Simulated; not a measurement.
# Ga2FeSe4: one candidate structure, part 2 of 2

Where does Ga2FeSe4 go from the start given, structure listed in a database for this formula (P-42m, No. 111)?

DFT PBE, scalar-relativistic, plane waves, PAW. Earlier steps stand in the parts before.

## Step 4: Results

The summary covers parts 1 to 2. Changes of volume or cell count from the first structure of part 1.

Formation energies count from the elements, computed with the same settings in runs not shown here.

```
                          quantity                                                                      value
                              cell  a = 5.508 Å, b = 5.508 Å, c = 5.725 Å, α = 90.00°, β = 90.00°, γ = 90.00°
                       space group                                                            P-42m (No. 111)
                            volume                                                              24.81 Å³/atom
                   gap on the mesh                                                               none (metal)
formation energy from the elements                                                             -0.449 eV/atom
                    largest moment                                                                    3.16 μB
```

**Reading.** The space group stayed P-42m, and from the first guess the volume went from 24.98 to 24.81 Å³/atom. With -0.45 eV/atom it lies under the elements, which doesn't yet make it stable against other compounds of them. With one magnetic atom in the cell only ferromagnetic order fits, and no U was applied, so an antiferromagnetic state was not tested. Without a U such compounds often come out metallic though many are antiferromagnetic insulators.

Wall-clock times with 7 atoms in the input: PBE single point, 76 s; PBE cell relaxation, 21 min. They ran on one thread of Arm Neoverse V1. Launch command: `dft run input.yaml --threads 1 --pin off --max-ram 2560MiB --backend cpu --events-out ev --progress --plain --runs-dir out`. The times give a sense of scale, and aren't a controlled comparison. The hosts were shared, so the times are rough. The program was a development build.
